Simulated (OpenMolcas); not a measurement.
**Ni²⁺ among point charges: CASSCF and CASPT2 levels and susceptibility**

Aim: the splitting of the states of Ni²⁺ in the field of 2 point charges, its lowest levels with spin-orbit coupling and its magnetic susceptibility.

Method: state-averaged CASSCF and CASPT2, spin-orbit coupling by RASSI with atomic mean-field integrals. Code: OpenMolcas 26.06.

## Step 1: The atom as given

- Species: Ni²⁺ (nickel, Z = 28, 26 electrons)
- Basis: ANO-RCC-VTZP [6s5p3d2f1g], 59 functions
- Scalar Hamiltonian: DKH2, point nucleus
- Inactive shells: 1s 2s 2p 3s 3p
- Active space: 8 electrons in 5 orbitals (3d)
- Some configurations of this space: 3d⁸
- Orbitals: optimised for each spin and parity, averaged over all roots

The outer shells:

3d8
```
3d [↑↓][↑↓][↑↓][↑ ][↑ ]
```

The ion sits among 2 point charges of -1.5 e arranged as a linear pair (D∞h), 1.72 Å from the ion.

The work runs as a chain of OpenMolcas steps in one folder; each step below is one input file. Labels, J, g values, rates, χT and fits are worked out afterwards by a script from the matrices that RASSI stores. The input lists half of the charges; inversion (Group=XYZ) makes the rest.

## Step 2: Basis and integrals

The input, a.inp:

```
&GATEWAY
Coord
1

Ni 0.0 0.0 0.0
Basis=ANO-RCC-VTZP
Group=XYZ
NoMove
AngMom=0.0 0.0 0.0
AMFI
XField
1 Angstrom 0
0.000000 0.000000 1.720000 -1.500000
&SEWARD
```

What it wrote:

```text
Basis set label: NI.ANO-RCC...6S5P3D2F1G.

      Electronic valence basis set:
      ------------------
      Associated Effective Charge  28.000000 au
      Associated Actual Charge     28.000000 au
      Nuclear Model: Point charge

      Shell  nPrim  nBasis  Cartesian Spherical Contaminant
         s      21       6        X
         p      15       5        X
         d      10       3                 X
         f       6       2                 X
         g       4       1                 X
                  Relativistic Douglas-Kroll-Hess integrals:
                    - DKH order of Hamiltonian: 2
                    - DKH order of Properties : 0
                  Atomic mean-field integrals
```

## Step 3: CASSCF: triplets of even parity, 10 roots

The input, a.inp:

```
&RASSCF
FileOrb=start.orb
Symmetry=1
Spin=3
nActEl=8 0 0
Inactive=3 6
Ras2=5 0
CIRoot=10 10 1
SDav=10
CIMx=300
Iter=120 100
PrWF=0.3
OrbListing=Nothing
MaxOrb=0
>>> COPY $Project.JobIph JOB001
```

start.orb holds the contracted functions of the basis, ordered by shell, or the orbitals of the step before.

What it wrote, shortened:

```text
[...]
      Number of active orbitals                  5
[...]
      Spin quantum number                      1.0
[...]
      Active orbitals                            5   0
[...]
      Number of CSFs                            10
      Number of root(s) required                10
[...]
      Convergence after 11 iterations
[...]
      Natural orbitals and occupation numbers for root  1
      sym 1:   2.000000   1.842676   1.157324   1.157324   1.842676
      Natural orbitals and occupation numbers for root  2
      sym 1:   2.000000   1.157324   1.157324   1.842676   1.842676
      Natural orbitals and occupation numbers for root  3
      sym 1:   1.935613   1.064387   2.000000   1.064387   1.935613
::    RASSCF root number  1 Total energy:  -1520.09815913
::    RASSCF root number  2 Total energy:  -1520.09815913
::    RASSCF root number  3 Total energy:  -1520.09772190
[...]
::    RASSCF root number  7 Total energy:  -1520.06904674
::    RASSCF root number  8 Total energy:  -1520.00353700
::    RASSCF root number  9 Total energy:  -1520.00353700
::    RASSCF root number 10 Total energy:  -1519.95211852
```

## Step 4: Reference wave functions, singlets of even parity, 15 roots

The input, a.inp:

```
&RASSCF
FileOrb=start.orb
Symmetry=1
Spin=1
nActEl=8 0 0
Inactive=3 6
Ras2=5 0
CIRoot=15 15 1
SDav=15
CIMx=300
Iter=120 100
PrWF=0.3
OrbListing=Nothing
MaxOrb=0
>>> COPY $Project.JobIph JOB002
```

What it wrote, shortened:

```text
[...]
      Number of active orbitals                  5
[...]
      Spin quantum number                      0.0
[...]
      Active orbitals                            5   0
[...]
      Number of CSFs                            15
      Number of root(s) required                15
[...]
      Convergence after  8 iterations
[...]
      Natural orbitals and occupation numbers for root  1
      sym 1:   1.885964   1.989548   0.248975   1.989548   1.885964
      Natural orbitals and occupation numbers for root  2
      sym 1:   2.000000   1.358385   1.641615   1.358385   1.641615
      Natural orbitals and occupation numbers for root  3
      sym 1:   1.641615   1.358385   1.641615   1.358385   2.000000
::    RASSCF root number  1 Total energy:  -1520.02808622
::    RASSCF root number  2 Total energy:  -1520.02213331
::    RASSCF root number  3 Total energy:  -1520.02213331
[...]
::    RASSCF root number 12 Total energy:  -1519.95372453
::    RASSCF root number 13 Total energy:  -1519.91888387
::    RASSCF root number 14 Total energy:  -1519.91888387
::    RASSCF root number 15 Total energy:  -1519.79058988
```

## Step 5: State interaction with spin-orbit coupling

The input, a.inp:

```
&RASSI
NrOfJobIphs=2 10 15
1 2 3 4 5 6 7 8 9 10
1 2 3 4 5 6 7 8 9 10 11 12 13 14 15
IphNames
JOB001
JOB002
EJob
SpinOrbit
DIPRint=1.0
SOCoupling=1000.0
Subsets=2
Property=9
'ANGMOM' 1 'ANGMOM' 2 'ANGMOM' 3 'MLTPL  1' 1 'MLTPL  1' 2 'MLTPL  1' 3
'AMFI' 1 'AMFI' 2 'AMFI' 3
SOProperty=3
'ANGMOM' 1 'ANGMOM' 2 'ANGMOM' 3
```

What it wrote:

```text
SPIN-FREE ENERGIES:
  (Shifted by EMIN (a.u.) =      -1520.0981591330)

 SF State       Relative EMIN(au)   Rel lowest level(eV)    D:o, cm**(-1)      L_eff

     1             0.0000000000        0.0000000000              0.0000         2.9
     2             0.0000000000        0.0000000000              0.0000         2.9
     3             0.0004372371        0.0118978265             95.9624         2.9
     4             0.0135402045        0.3684477339           2971.7314         3.0
     5             0.0135402045        0.3684477339           2971.7314         3.0
     6             0.0291123956        0.7921886407           6389.4323         3.0
     7             0.0291123956        0.7921886407           6389.4323         3.0
    11             0.0700729120        1.9067810741          15379.2265         3.0
    12             0.0760258268        2.0687681387          16685.7403         2.1
    13             0.0760258268        2.0687681387          16685.7403         2.1
    14             0.0795084480        2.1635350872          17450.0873         3.0
    15             0.0795084480        2.1635350872          17450.0873         3.0
     8             0.0946221294        2.5747993102          20767.1570         1.2
     9             0.0946221294        2.5747993102          20767.1570         1.2
    16             0.1148235607        3.1245082605          25200.8587         3.2
    17             0.1158943692        3.1536464451          25435.8740         3.2
    18             0.1158943692        3.1536464451          25435.8740         3.2
    19             0.1193007037        3.2463375275          26183.4780         3.9
    20             0.1193007037        3.2463375275          26183.4780         3.9
    21             0.1444346075        3.9302658915          31699.7322         4.0
    22             0.1444346075        3.9302658915          31699.7322         4.0
    10             0.1460406118        3.9739674958          32052.2094         1.1
    23             0.1792752677        4.8783285539          39346.3733         4.0
    24             0.1792752677        4.8783285539          39346.3733         4.0
    25             0.3075692511        8.3693856884          67503.6480         0.2
     Dipole printing threshold changed to   1.00000000E+00
Eigenvalues of complex Hamiltonian:
   -----------------------------------
  (Shifted by EMIN (a.u.) =      -1520.0981591330)

 SO State       Relative EMIN(au)   Rel lowest level(eV)    D:o, cm**(-1)     J-value

     1            -0.0042445119        0.0000000000              0.0000         3.9
     2            -0.0037422740        0.0136665880            110.2285         3.7
     3            -0.0037422740        0.0136665880            110.2285         3.7
     4            -0.0022802468        0.0534503768            431.1064         3.1
     5            -0.0022802467        0.0534503768            431.1064         3.1
     6             0.0015003948        0.1563268732           1260.8613         2.9
     7             0.0033731628        0.2072874888           1671.8863         2.5
     8             0.0033731628        0.2072874888           1671.8863         2.5
     9             0.0057447490        0.2718216369           2192.3894         1.9
    10             0.0101522424        0.3917556404           3159.7223         2.7
    11             0.0101522424        0.3917556404           3159.7223         2.7
    12             0.0137722297        0.4902605126           3954.2177         2.5
    13             0.0137722297        0.4902605126           3954.2177         2.5
    14             0.0169417526        0.5765076255           4649.8476         2.3
    15             0.0169417526        0.5765076255           4649.8476         2.3
    16             0.0245585992        0.7837725795           6321.5522         1.5
    17             0.0245585992        0.7837725795           6321.5522         1.5
    18             0.0294711324        0.9174494196           7399.7286         1.6
    19             0.0294711324        0.9174494196           7399.7286         1.6
    20             0.0335301703        1.0279014656           8290.5844         1.4
    21             0.0335301703        1.0279014656           8290.5844         1.4
    22             0.0702290553        2.0265290017          16345.0587         3.0
    23             0.0757956829        2.1780046541          17566.7922         1.2
    24             0.0757956829        2.1780046541          17566.7922         1.2
    25             0.0793008676        2.2733855902          18336.0914         2.8
    26             0.0793008676        2.2733855903          18336.0914         2.8
    27             0.0938633583        2.6696511501          21532.1886         1.3
    28             0.0938633583        2.6696511501          21532.1886         1.3
    29             0.0945826229        2.6892233370          21690.0490         1.7
    30             0.0945826229        2.6892233368          21690.0490         1.7
    31             0.0957044363        2.7197494329          21936.2585         1.4
    32             0.0960828840        2.7300475192          22019.3182         1.2
    33             0.1150068605        3.2449951546          26172.6510         3.1
    34             0.1162878999        3.2798540111          26453.8066         3.0
    35             0.1162878999        3.2798540112          26453.8066         3.0
    36             0.1194541767        3.3660127938          27148.7241         3.4
    37             0.1194541767        3.3660127938          27148.7241         3.4
    38             0.1445026834        4.0476173832          32646.2358         2.8
    39             0.1445026834        4.0476173832          32646.2358         2.8
    40             0.1462288485        4.0945887288          33025.0853         1.6
    41             0.1462601174        4.0954395996          33031.9480         1.4
Weights of the five most important spin-orbit-free states for each spin-orbit state.

 SO State  Total energy (au)           Spin-free states, spin, and weights
 -------------------------------------------------------------------------------------------------------
    1        -0.004245       3 1.0  0.5424    2 1.0  0.2280    1 1.0  0.2280   11 0.0  0.0015   16 0.0  0.0001
    2        -0.003742       2 1.0  0.5496    3 1.0  0.4302    4 1.0  0.0075    5 1.0  0.0075    1 1.0  0.0041
    3        -0.003742       1 1.0  0.5496    3 1.0  0.4302    5 1.0  0.0075    4 1.0  0.0075    2 1.0  0.0041
    4        -0.002280       1 1.0  0.4787    2 1.0  0.4787    5 1.0  0.0332    4 1.0  0.0080   13 0.0  0.0007
    5        -0.002280       1 1.0  0.4787    2 1.0  0.4787    4 1.0  0.0332    5 1.0  0.0080   12 0.0  0.0007
    6         0.001500       1 1.0  0.5000    2 1.0  0.5000    8 1.0  0.0000    9 1.0  0.0000    3 1.0  0.0000
    7         0.003373       3 1.0  0.5673    2 1.0  0.2073    1 1.0  0.2018    5 1.0  0.0114    4 1.0  0.0114
    8         0.003373       3 1.0  0.5673    1 1.0  0.2073    2 1.0  0.2018    4 1.0  0.0114    5 1.0  0.0114
    9         0.005745       3 1.0  0.4565    2 1.0  0.2697    1 1.0  0.2697   11 0.0  0.0029   16 0.0  0.0010
   10         0.010152       5 1.0  0.4901    4 1.0  0.4901    7 1.0  0.0097    6 1.0  0.0097   21 0.0  0.0002
   11         0.010152       5 1.0  0.4901    4 1.0  0.4901    6 1.0  0.0097    7 1.0  0.0097   22 0.0  0.0002
   12         0.013772       5 1.0  0.9422    1 1.0  0.0206    2 1.0  0.0206    6 1.0  0.0076    7 1.0  0.0076
```

Time for these steps: 4.7 s (1 thread, shared host).

Spin-free states, with their symmetry labels:

| state | degeneracy | E (cm-1) | free-ion L (%) |
| --- | --- | --- | --- |
| 3Pi | 2 | 0 | F (92) |
| 3Sigma | 1 | 96 | F (96) |
| 3Delta | 2 | 2972 | F (100) |
| 3Phi | 2 | 6389 | F (100) |
| 1Sigma | 1 | 15379 | D (52) |
| 1Delta | 2 | 16686 | D (95) |
| 1Pi | 2 | 17450 | D (56) |
| 3Pi | 2 | 20767 | P (92) |
| 1Sigma | 1 | 25201 | G (54) |
| 1Pi | 2 | 25436 | G (56) |
| 1Delta | 2 | 26183 | G (95) |
| 1Phi | 2 | 31700 | G (100) |
| 3Sigma | 1 | 32052 | P (96) |
| 1Gamma | 2 | 39346 | G (100) |
| 1Sigma | 1 | 67504 | S (96) |

With spin-orbit coupling:

```csv
E (cm-1),Degeneracy,2S+1,g
0.0,1,3,
110.2,2,3,0.00 0.00 2.83
431.1,2,3,0.00 0.00 5.92
1261,1,3,
1672,2,3,0.00 0.00 3.09
2192,1,3,
3160,2,3,0.00 0.00 7.96
3954,2,3,0.00 0.00 4.05
4650,2,3,0.00 0.00 0.08
6322,2,3,0.00 0.00 10.00
7400,2,3,0.00 0.00 6.04
8291,2,3,0.00 0.00 2.04
16345,1,1,
17567,2,1,0.00 0.00 4.07
18336,2,1,0.00 0.00 2.00
21532,2,3,0.00 0.00 5.91
21690,2,3,0.00 0.00 2.00
21936,1,3,
22019,1,3,
26173,1,1,
26454,2,1,0.00 0.00 2.01
27149,2,1,0.00 0.00 4.01
32646,2,1,0.00 0.00 6.00
33025,1,3,
```

Principal g values are given for doublets only; a zero marks a field direction without first-order Zeeman splitting.

Powder χT (cm³ K/mol): 0.09 at 2 K, 0.23 at 5 K, 0.46 at 10 K, 0.92 at 20 K, 2.09 at 50 K, 2.85 at 100 K, 3.10 at 150 K, 3.21 at 200 K, 3.27 at 250 K, 3.30 at 300 K.

Orbitals of the lowest block (energies include the constant potential of the surroundings):

| shell | space | energy (hartree) | mean occupation | ⟨r²⟩ (bohr²) |
| --- | --- | --- | --- | --- |
| 1s | inactive | -308.6129 | 2.000 | 0.00389 |
| 2s | inactive | -38.4521 | 2.000 | 0.0700 |
| 2p | inactive | -32.9179 | 6.000 | 0.0566 |
| 3s | inactive | -4.8206 | 2.000 | 0.633 |
| 3p | inactive | -3.1267 | 6.000 | 0.717 |
| 3d | RAS2 |  | 8.000 | 1.22 |

[end of part 1 of 2]

Timing: of two timed runs behind this, the shorter needed 2.7 s of wall time and the longer 4.7 s, on one thread (processor not recorded).
